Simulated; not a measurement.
# CoHO₂ (triplet): wB97M-V, B2PLYP, RPA-PBE over vertical spin and charge gaps, def2-SVP

How well do these functionals follow the top wave-function level for CoHO₂ (triplet) over vertical spin and charge gaps?

The runs use an electronic-structure code, Gaussian basis; def2-SVP, all electrons in the functionals, frozen cores in the correlation of double hybrids and RPA.

Plan: wB97M-V, B2PLYP, RPA-PBE, at charge 0, triplet; charge 0, singlet; charge 0, quintet; charge 1, doublet; charge 1, quartet.

5 further runs of the same task are left out: 1 that didn't finish, 4 set aside as unsound or not needed. Runs told in other sessions of the task aren't counted.

### Step 1. The system

The geometry is a PBE0/def2-TZVP stationary point (not a proven minimum).

4 atoms, charge 0, spin multiplicity 3.

Atoms are counted from 1 here; the program's logs count them from 0.

Bond lengths: Co1–O2 1.711 Å, Co1–O3 1.599 Å, Co1–H4 1.462 Å. Angles: O2–Co1–O3 162.8°, O2–Co1–H4 104.5°, O3–Co1–H4 92.8°.

No dispersion term is added; wB97M-V holds VV10 nonlocal correlation.

The geometry shown and the zero of energy belong to the point charge 0, triplet. The yardstick, UCCSD(T), and other wave-function levels (R restricted, U unrestricted, valence and pair active spaces) come from earlier runs.

### Step 2. wB97M-V, charge 0, triplet

Input file in.yaml:

```yaml
crystal:
  periodic: [false, false, false]
  atoms:
    - {symbol: Co, position_ang: [0.000000, -0.070044, 0.018767]}
    - {symbol: O, position_ang: [0.000000, 0.160190, -1.676458]}
    - {symbol: O, position_ang: [0.000000, 0.193723, 1.595363]}
    - {symbol: H, position_ang: [0.000000, -1.522403, 0.189965]}
basis:
  gaussian: {orbitals: def2-SVP}
magnetization: {spin_polarized: true, initial_magnetization: 2}
hamiltonian: {xc: {name: wB97M-V}}
output: {forces: true, orbitals: {seedname: orbitals}}
```

Command:

```bash
> dft run in.yaml --threads 1 --pin off --events-out ev --progress --plain --max-ram 4096MiB --backend cpu
```

Log, cut to the lines that bear on the results:

```text
Functional definition: wB97M-V
  name "wB97M-V"
  cite "Mardirossian & Head-Gordon, J. Chem. Phys. 144, 214110 (2016) doi:10.1063/1.4952647"
  cite "Becke, J. Chem. Phys. 107, 8554 (1997) doi:10.1063/1.475007"
  cite "Vydrov & Van Voorhis, J. Chem. Phys. 133, 244103 (2010) doi:10.1063/1.3521275"
  # Of w^i u^j: cxij and so on, Table III.
[...]
  gx(w, u) = 1 - cx + cx01*u + cx10*w
  gss(w, u) = css00 + css04*u^4 + css10*w + css20*w^2 + css43*w^4*u^3
  gos(w, u) = cos00 + cos10*w + (cos20 + cos21*u)*w^2 + (cos60 + cos61*u)*w^6
[...]
      + integral(e_c_pw_mod_opposite_spin*gos(b97_w_opposite, b97_u_opposite)) + vv10(b, c)
637 factors; integrals over basis functions are off by at most 1.0e-3 eV
108 factors; integrals over basis functions are off by at most 2.4e-4 eV
[...]
mean field -41721.03631215 eV, -1533.2198049373 hartree, gradient 2.1e-8 eV, S^2 2.889956; 12 other end points of the search recorded, 0 dependent functions left out
[...]
reference -41721.03638857 eV, -1533.2198077459 hartree; 23, 21 occupied and 41, 43 virtual orbitals, 637 factors
Total energy: -41721.03638857 eV, -1533.2198077459 hartree
Atom 0 at     0.000000    -0.070044     0.018767 Å, force     0.000000    -0.112692     0.440102 eV/Å
Atom 1 at     0.000000     0.160190    -1.676458 Å, force    -0.000000     0.012900    -0.161982 eV/Å
Atom 2 at     0.000000     0.193723     1.595363 Å, force     0.000000    -0.063448    -0.268390 eV/Å
Atom 3 at     0.000000    -1.522403     0.189965 Å, force     0.000000     0.163241    -0.009730 eV/Å
Dipole moment:     0.000000    -0.069302     0.008371 e Å
```

It took 2 min on 1 thread of AMD EPYC 7R13, shared host; peak memory 0.34 GiB.

From the report: ⟨S²⟩ of the determinant 2.890 (pure triplet: 2.00). The determinant of wB97M-V (⟨S²⟩ 2.89) is far from a pure spin state, so its energy mixes those of several spin states; that is harmless only where they are near-degenerate.

### Step 3. wB97M-V, charge 0, singlet

in.yaml: that of step 2 with these lines changed.

```diff
@@ -9,4 +9,4 @@
   gaussian: {orbitals: def2-SVP}
-magnetization: {spin_polarized: true, initial_magnetization: 2}
+magnetization: {spin_polarized: true, initial_magnetization: 0}
 hamiltonian: {xc: {name: wB97M-V}}
-output: {forces: true, orbitals: {seedname: orbitals}}
+output: {orbitals: {seedname: orbitals}}
```

Launched as before.

Log, cut to the lines that bear on the results:

```text
Functional definition: wB97M-V
  name "wB97M-V"
  cite "Mardirossian & Head-Gordon, J. Chem. Phys. 144, 214110 (2016) doi:10.1063/1.4952647"
  cite "Becke, J. Chem. Phys. 107, 8554 (1997) doi:10.1063/1.475007"
  cite "Vydrov & Van Voorhis, J. Chem. Phys. 133, 244103 (2010) doi:10.1063/1.3521275"
  # Of w^i u^j: cxij and so on, Table III.
[...]
  gx(w, u) = 1 - cx + cx01*u + cx10*w
  gss(w, u) = css00 + css04*u^4 + css10*w + css20*w^2 + css43*w^4*u^3
  gos(w, u) = cos00 + cos10*w + (cos20 + cos21*u)*w^2 + (cos60 + cos61*u)*w^6
[...]
      + integral(e_c_pw_mod_opposite_spin*gos(b97_w_opposite, b97_u_opposite)) + vv10(b, c)
637 factors; integrals over basis functions are off by at most 1.0e-3 eV
108 factors; integrals over basis functions are off by at most 2.4e-4 eV
[...]
mean field -41720.62019535 eV, -1533.2045129269 hartree, gradient 1.5e-6 eV, S^2 1.602830; 19 other end points of the search recorded, 0 dependent functions left out
reference -41720.62027021 eV, -1533.2045156783 hartree; 22, 22 occupied and 42, 42 virtual orbitals, 637 factors
Total energy: -41720.62027021 eV, -1533.2045156783 hartree
```

It took 3.9 min on 1 thread of AMD EPYC 7R13, shared host; peak memory 0.35 GiB.

From the report: ⟨S²⟩ of the determinant 1.603 (pure singlet: 0.00). The determinant of wB97M-V (⟨S²⟩ 1.60) is far from a pure spin state, so its energy mixes those of several spin states; that is harmless only where they are near-degenerate.

From charge 0, triplet: +0.416 eV.

### Step 4. wB97M-V, charge 0, quintet

in.yaml: that of step 3 with these lines changed.

```diff
@@ -9,4 +9,4 @@
   gaussian: {orbitals: def2-SVP}
-magnetization: {spin_polarized: true, initial_magnetization: 0}
+magnetization: {spin_polarized: true, initial_magnetization: 4}
 hamiltonian: {xc: {name: wB97M-V}}
-output: {orbitals: {seedname: orbitals}}
+output: {forces: true, orbitals: {seedname: orbitals}}
```

Launched as before.

Log, cut to the lines that bear on the results:

```text
Functional definition: wB97M-V
  name "wB97M-V"
  cite "Mardirossian & Head-Gordon, J. Chem. Phys. 144, 214110 (2016) doi:10.1063/1.4952647"
  cite "Becke, J. Chem. Phys. 107, 8554 (1997) doi:10.1063/1.475007"
  cite "Vydrov & Van Voorhis, J. Chem. Phys. 133, 244103 (2010) doi:10.1063/1.3521275"
  # Of w^i u^j: cxij and so on, Table III.
[...]
  gx(w, u) = 1 - cx + cx01*u + cx10*w
  gss(w, u) = css00 + css04*u^4 + css10*w + css20*w^2 + css43*w^4*u^3
  gos(w, u) = cos00 + cos10*w + (cos20 + cos21*u)*w^2 + (cos60 + cos61*u)*w^6
[...]
      + integral(e_c_pw_mod_opposite_spin*gos(b97_w_opposite, b97_u_opposite)) + vv10(b, c)
638 factors; integrals over basis functions are off by at most 1.0e-3 eV
108 factors; integrals over basis functions are off by at most 2.4e-4 eV
[...]
mean field -41720.77887968 eV, -1533.2103444685 hartree, gradient 1.5e-7 eV, S^2 6.046373; 3 other end points of the search recorded, 0 dependent functions left out
[...]
reference -41720.77895457 eV, -1533.2103472208 hartree; 24, 20 occupied and 40, 44 virtual orbitals, 638 factors
Total energy: -41720.77895457 eV, -1533.2103472208 hartree
Atom 0 at     0.000000    -0.070044     0.018767 Å, force    -0.000000    -0.832842    -0.385355 eV/Å
Atom 1 at     0.000000     0.160190    -1.676458 Å, force     0.000000     0.266000    -0.961538 eV/Å
Atom 2 at     0.000000     0.193723     1.595363 Å, force     0.000000     0.453654     1.434176 eV/Å
Atom 3 at     0.000000    -1.522403     0.189965 Å, force     0.000000     0.113188    -0.087283 eV/Å
Dipole moment:     0.000000    -0.052761     0.026122 e Å
```

Wall time 28 s (1 thread of AMD EPYC 7R13, shared host); peak memory 0.33 GiB.

From the report: ⟨S²⟩ of the determinant 6.046 (pure quintet: 6.00).

From charge 0, triplet: +0.257 eV.

### Step 5. wB97M-V, charge 1, doublet

in.yaml: that of step 4 with these lines changed.

```diff
@@ -9,3 +9,4 @@
   gaussian: {orbitals: def2-SVP}
-magnetization: {spin_polarized: true, initial_magnetization: 4}
+total_charge: 1
+magnetization: {spin_polarized: true, initial_magnetization: 1}
 hamiltonian: {xc: {name: wB97M-V}}
```

The command is unchanged.

Log, cut to the lines that bear on the results:

```text
Functional definition: wB97M-V
  name "wB97M-V"
  cite "Mardirossian & Head-Gordon, J. Chem. Phys. 144, 214110 (2016) doi:10.1063/1.4952647"
  cite "Becke, J. Chem. Phys. 107, 8554 (1997) doi:10.1063/1.475007"
  cite "Vydrov & Van Voorhis, J. Chem. Phys. 133, 244103 (2010) doi:10.1063/1.3521275"
  # Of w^i u^j: cxij and so on, Table III.
[...]
  gx(w, u) = 1 - cx + cx01*u + cx10*w
  gss(w, u) = css00 + css04*u^4 + css10*w + css20*w^2 + css43*w^4*u^3
  gos(w, u) = cos00 + cos10*w + (cos20 + cos21*u)*w^2 + (cos60 + cos61*u)*w^6
[...]
      + integral(e_c_pw_mod_opposite_spin*gos(b97_w_opposite, b97_u_opposite)) + vv10(b, c)
636 factors; integrals over basis functions are off by at most 1.0e-3 eV
108 factors; integrals over basis functions are off by at most 2.4e-4 eV
[...]
mean field -41710.39768781 eV, -1532.8288427041 hartree, gradient 5.3e-6 eV, S^2 2.413223; 24 other end points of the search recorded, 0 dependent functions left out
[...]
reference -41710.39777214 eV, -1532.8288458031 hartree; 22, 21 occupied and 42, 43 virtual orbitals, 636 factors
Total energy: -41710.39777214 eV, -1532.8288458031 hartree
Atom 0 at     0.000000    -0.070044     0.018767 Å, force     0.000000     0.466847     0.914484 eV/Å
Atom 1 at     0.000000     0.160190    -1.676458 Å, force    -0.000000    -0.225889    -0.844987 eV/Å
Atom 2 at     0.000000     0.193723     1.595363 Å, force    -0.000000    -0.390651    -0.066271 eV/Å
Atom 3 at     0.000000    -1.522403     0.189965 Å, force     0.000000     0.149692    -0.003226 eV/Å
Dipole moment:     0.000000    -0.106992    -0.227138 e Å
```

Wall time 3.9 min (1 thread of AMD EPYC 7R13, shared host); peak memory 0.35 GiB.

From the report: ⟨S²⟩ of the determinant 2.413 (pure doublet: 0.75). The determinant of wB97M-V (⟨S²⟩ 2.41) is far from a pure spin state, so its energy mixes those of several spin states; that is harmless only where they are near-degenerate.

From charge 0, triplet: +10.639 eV.

### Step 6. wB97M-V, charge 1, quartet

in.yaml: that of step 5 with these lines changed.

```diff
@@ -10,4 +10,4 @@
 total_charge: 1
-magnetization: {spin_polarized: true, initial_magnetization: 1}
+magnetization: {spin_polarized: true, initial_magnetization: 3}
 hamiltonian: {xc: {name: wB97M-V}}
-output: {forces: true, orbitals: {seedname: orbitals}}
+output: {orbitals: {seedname: orbitals}}
```

The command is unchanged.

Log, cut to the lines that bear on the results:

```text
Functional definition: wB97M-V
  name "wB97M-V"
  cite "Mardirossian & Head-Gordon, J. Chem. Phys. 144, 214110 (2016) doi:10.1063/1.4952647"
  cite "Becke, J. Chem. Phys. 107, 8554 (1997) doi:10.1063/1.475007"
  cite "Vydrov & Van Voorhis, J. Chem. Phys. 133, 244103 (2010) doi:10.1063/1.3521275"
  # Of w^i u^j: cxij and so on, Table III.
[...]
  gx(w, u) = 1 - cx + cx01*u + cx10*w
  gss(w, u) = css00 + css04*u^4 + css10*w + css20*w^2 + css43*w^4*u^3
  gos(w, u) = cos00 + cos10*w + (cos20 + cos21*u)*w^2 + (cos60 + cos61*u)*w^6
[...]
      + integral(e_c_pw_mod_opposite_spin*gos(b97_w_opposite, b97_u_opposite)) + vv10(b, c)
637 factors; integrals over basis functions are off by at most 1.0e-3 eV
108 factors; integrals over basis functions are off by at most 2.4e-4 eV
[...]
mean field -41709.65758112 eV, -1532.8016442848 hartree, gradient 6.9e-6 eV, S^2 4.525153; 21 other end points of the search recorded, 0 dependent functions left out
reference -41709.65766576 eV, -1532.8016473953 hartree; 23, 20 occupied and 41, 44 virtual orbitals, 637 factors
Total energy: -41709.65766576 eV, -1532.8016473953 hartree
```

Run time: 3.9 min. Hardware: 1 thread of AMD EPYC 7R13, shared host; peak memory 0.36 GiB.

From the report: ⟨S²⟩ of the determinant 4.525 (pure quartet: 3.75). The determinant of wB97M-V (⟨S²⟩ 4.53) is far from a pure spin state, so its energy mixes those of several spin states; that is harmless only where they are near-degenerate.

From charge 0, triplet: +11.379 eV.

### Step 7. B2PLYP, charge 0, triplet

in.yaml: that of step 6 with these lines changed.

```diff
@@ -9,5 +9,4 @@
   gaussian: {orbitals: def2-SVP}
-total_charge: 1
-magnetization: {spin_polarized: true, initial_magnetization: 3}
-hamiltonian: {xc: {name: wB97M-V}}
-output: {orbitals: {seedname: orbitals}}
+magnetization: {spin_polarized: true, initial_magnetization: 2}
+hamiltonian: {xc: {name: B2PLYP}}
+correlation: {electrons: outside_noble_gas}
```

The command is unchanged.

Log, cut to the lines that bear on the results:

```text
Functional definition: B2PLYP
  name "B2PLYP"
  cite "Grimme, J. Chem. Phys. 124, 034108 (2006) doi:10.1063/1.2148954"
  cite "Becke, Phys. Rev. A 38, 3098 (1988) doi:10.1103/PhysRevA.38.3098"
  cite "Lee, Yang & Parr, Phys. Rev. B 37, 785 (1988) doi:10.1103/PhysRevB.37.785"
[...]
637 factors; integrals over basis functions are off by at most 1.0e-3 eV
[...]
mean field -41706.63091219 eV, -1532.6904162533 hartree, gradient 2.9e-6 eV, S^2 3.161700; 25 other end points of the search recorded, 0 dependent functions left out
11 core orbitals not correlated: weight in the atoms' cores, before any rotation towards them, 0.999 or more for the frozen orbitals, at most 0.001 for the correlated occupied ones
reference -41706.63106670 eV, -1532.6904219313 hartree; 12, 10 occupied and 41, 43 virtual orbitals, 637 factors
second order -21.04410843 eV of doubles, -0.00000000 eV of singles
Total energy: -41712.31297597 eV, -1532.8992282458 hartree
```

Run time: 2 min. Hardware: 1 thread of AMD EPYC 7R13, shared host; peak memory 0.29 GiB.

From the report: ⟨S²⟩ of the determinant 3.162 (pure triplet: 2.00). The determinant of B2PLYP (⟨S²⟩ 3.16) is far from a pure spin state, so its energy mixes those of several spin states; that is harmless only where they are near-degenerate.

### Step 8. B2PLYP, charge 0, singlet

in.yaml: that of step 7 with these lines changed.

```diff
@@ -9,3 +9,3 @@
   gaussian: {orbitals: def2-SVP}
-magnetization: {spin_polarized: true, initial_magnetization: 2}
+magnetization: {spin_polarized: true, initial_magnetization: 0}
 hamiltonian: {xc: {name: B2PLYP}}
```

Launched as before.

Log, cut to the lines that bear on the results:

```text
Functional definition: B2PLYP
  name "B2PLYP"
  cite "Grimme, J. Chem. Phys. 124, 034108 (2006) doi:10.1063/1.2148954"
  cite "Becke, Phys. Rev. A 38, 3098 (1988) doi:10.1103/PhysRevA.38.3098"
  cite "Lee, Yang & Parr, Phys. Rev. B 37, 785 (1988) doi:10.1103/PhysRevB.37.785"
[...]
637 factors; integrals over basis functions are off by at most 1.0e-3 eV
[...]
mean field -41706.38743956 eV, -1532.6814687992 hartree, gradient 2.4e-6 eV, S^2 2.032969; 36 other end points of the search recorded, 0 dependent functions left out
11 core orbitals not correlated: weight in the atoms' cores, before any rotation towards them, 0.999 or more for the frozen orbitals, at most 0.001 for the correlated occupied ones
reference -41706.38759345 eV, -1532.6814744543 hartree; 11, 11 occupied and 42, 42 virtual orbitals, 637 factors
second order -20.13982193 eV of doubles, -0.00000000 eV of singles
Total energy: -41711.82534537 eV, -1532.8813081516 hartree
```

It took 3.6 min on 1 thread of AMD EPYC 7R13, shared host; peak memory 0.29 GiB.

From the report: ⟨S²⟩ of the determinant 2.033 (pure singlet: 0.00). The determinant of B2PLYP (⟨S²⟩ 2.03) is far from a pure spin state, so its energy mixes those of several spin states; that is harmless only where they are near-degenerate.

From charge 0, triplet: +0.488 eV.

### Step 9. B2PLYP, charge 0, quintet

in.yaml: that of step 8 with these lines changed.

```diff
@@ -9,3 +9,3 @@
   gaussian: {orbitals: def2-SVP}
-magnetization: {spin_polarized: true, initial_magnetization: 0}
+magnetization: {spin_polarized: true, initial_magnetization: 4}
 hamiltonian: {xc: {name: B2PLYP}}
```

Same command.

Log, cut to the lines that bear on the results:

```text
Functional definition: B2PLYP
  name "B2PLYP"
  cite "Grimme, J. Chem. Phys. 124, 034108 (2006) doi:10.1063/1.2148954"
  cite "Becke, Phys. Rev. A 38, 3098 (1988) doi:10.1103/PhysRevA.38.3098"
  cite "Lee, Yang & Parr, Phys. Rev. B 37, 785 (1988) doi:10.1103/PhysRevB.37.785"
[...]
638 factors; integrals over basis functions are off by at most 1.0e-3 eV
[...]
mean field -41706.57325843 eV, -1532.6882975165 hartree, gradient 1.9e-6 eV, S^2 6.170297; 8 other end points of the search recorded, 0 dependent functions left out
11 core orbitals not correlated: weight in the atoms' cores, before any rotation towards them, 0.999 or more for the frozen orbitals, at most 0.001 for the correlated occupied ones
reference -41706.57341266 eV, -1532.6883031846 hartree; 13, 9 occupied and 40, 44 virtual orbitals, 638 factors
second order -20.92300620 eV of doubles, -0.00000000 eV of singles
Total energy: -41712.22262434 eV, -1532.8959078845 hartree
```

It took 27 s on 1 thread of AMD EPYC 7R13, shared host; peak memory 0.29 GiB.

From the report: ⟨S²⟩ of the determinant 6.170 (pure quintet: 6.00).

From charge 0, triplet: +0.090 eV.

### Step 10. B2PLYP, charge 1, doublet

in.yaml: that of step 9 with these lines changed.

```diff
@@ -9,3 +9,4 @@
   gaussian: {orbitals: def2-SVP}
-magnetization: {spin_polarized: true, initial_magnetization: 4}
+total_charge: 1
+magnetization: {spin_polarized: true, initial_magnetization: 1}
 hamiltonian: {xc: {name: B2PLYP}}
```

Launched as before.

Log, cut to the lines that bear on the results:

```text
Functional definition: B2PLYP
  name "B2PLYP"
  cite "Grimme, J. Chem. Phys. 124, 034108 (2006) doi:10.1063/1.2148954"
  cite "Becke, Phys. Rev. A 38, 3098 (1988) doi:10.1103/PhysRevA.38.3098"
  cite "Lee, Yang & Parr, Phys. Rev. B 37, 785 (1988) doi:10.1103/PhysRevB.37.785"
[...]
636 factors; integrals over basis functions are off by at most 1.0e-3 eV
[...]
mean field -41696.17211818 eV, -1532.3060626626 hartree, gradient 5.3e-6 eV, S^2 2.809572; 27 other end points of the search recorded, 0 dependent functions left out
11 core orbitals not correlated: weight in the atoms' cores, before any rotation towards them, 0.999 or more for the frozen orbitals, at most 0.001 for the correlated occupied ones
reference -41696.17227395 eV, -1532.3060683869 hartree; 11, 10 occupied and 42, 43 virtual orbitals, 636 factors
second order -20.95346354 eV of doubles, -0.00000000 eV of singles
Total energy: -41701.82970910 eV, -1532.5139752940 hartree
```

Wall time 2.1 min (1 thread of AMD EPYC 7R13, shared host); peak memory 0.29 GiB.

From the report: ⟨S²⟩ of the determinant 2.810 (pure doublet: 0.75). The determinant of B2PLYP (⟨S²⟩ 2.81) is far from a pure spin state, so its energy mixes those of several spin states; that is harmless only where they are near-degenerate.

From charge 0, triplet: +10.483 eV.

### Step 11. B2PLYP, charge 1, quartet

in.yaml: that of step 10 with these lines changed.

```diff
@@ -10,3 +10,3 @@
 total_charge: 1
-magnetization: {spin_polarized: true, initial_magnetization: 1}
+magnetization: {spin_polarized: true, initial_magnetization: 3}
 hamiltonian: {xc: {name: B2PLYP}}
```

Launched as before.

Log, cut to the lines that bear on the results:

```text
Functional definition: B2PLYP
  name "B2PLYP"
  cite "Grimme, J. Chem. Phys. 124, 034108 (2006) doi:10.1063/1.2148954"
  cite "Becke, Phys. Rev. A 38, 3098 (1988) doi:10.1103/PhysRevA.38.3098"
  cite "Lee, Yang & Parr, Phys. Rev. B 37, 785 (1988) doi:10.1103/PhysRevB.37.785"
[...]
637 factors; integrals over basis functions are off by at most 1.0e-3 eV
[...]
mean field -41695.75295151 eV, -1532.2906585716 hartree, gradient 8.2e-6 eV, S^2 4.968324; 23 other end points of the search recorded, 0 dependent functions left out
11 core orbitals not correlated: weight in the atoms' cores, before any rotation towards them, 0.999 or more for the frozen orbitals, at most 0.001 for the correlated occupied ones
reference -41695.75310967 eV, -1532.2906643838 hartree; 12, 9 occupied and 41, 44 virtual orbitals, 637 factors
second order -19.50523018 eV of doubles, -0.00000000 eV of singles
Total energy: -41701.01952182 eV, -1532.4842014605 hartree
```

It took 2 min on 1 thread of AMD EPYC 7R13, shared host; peak memory 0.29 GiB.

From the report: ⟨S²⟩ of the determinant 4.968 (pure quartet: 3.75). The determinant of B2PLYP (⟨S²⟩ 4.97) is far from a pure spin state, so its energy mixes those of several spin states; that is harmless only where they are near-degenerate.

From charge 0, triplet: +11.293 eV.

### Step 12. RPA-PBE, charge 0, triplet

in.yaml: that of step 11 with these lines changed.

```diff
@@ -9,5 +9,4 @@
   gaussian: {orbitals: def2-SVP}
-total_charge: 1
-magnetization: {spin_polarized: true, initial_magnetization: 3}
-hamiltonian: {xc: {name: B2PLYP}}
-correlation: {electrons: outside_noble_gas}
+magnetization: {spin_polarized: true, initial_magnetization: 2}
+hamiltonian: {xc: {name: PBE}}
+correlation: {method: rpa, electrons: outside_noble_gas}
```

Launched as before.

Log, cut to the lines that bear on the results:

```text
Functional definition: PBE
  name "PBE"
  cite "Perdew, Burke & Ernzerhof, Phys. Rev. Lett. 77, 3865 (1996) doi:10.1103/PhysRevLett.77.3865"
  parent pbe
[...]
637 factors; integrals over basis functions are off by at most 1.0e-3 eV
[...]
mean field -41715.92302434 eV, -1533.0318950762 hartree, gradient 6.6e-9 eV, S^2 2.062321; 17 other end points of the search recorded, 0 dependent functions left out
11 core orbitals not correlated: weight in the atoms' cores, before any rotation towards them, 0.999 or more for the frozen orbitals, at most 0.000 for the correlated occupied ones
reference -41656.96534683 eV, -1530.8652403909 hartree; 12, 10 occupied and 41, 43 virtual orbitals, 637 factors
Total energy: -41689.50459069 eV, -1532.0610355466 hartree
```

It took 38 s on 1 thread of AMD EPYC 7R13, shared host; peak memory 0.29 GiB.

From the report: ⟨S²⟩ of the determinant 2.062 (pure triplet: 2.00).

[end of part 1 of 2]
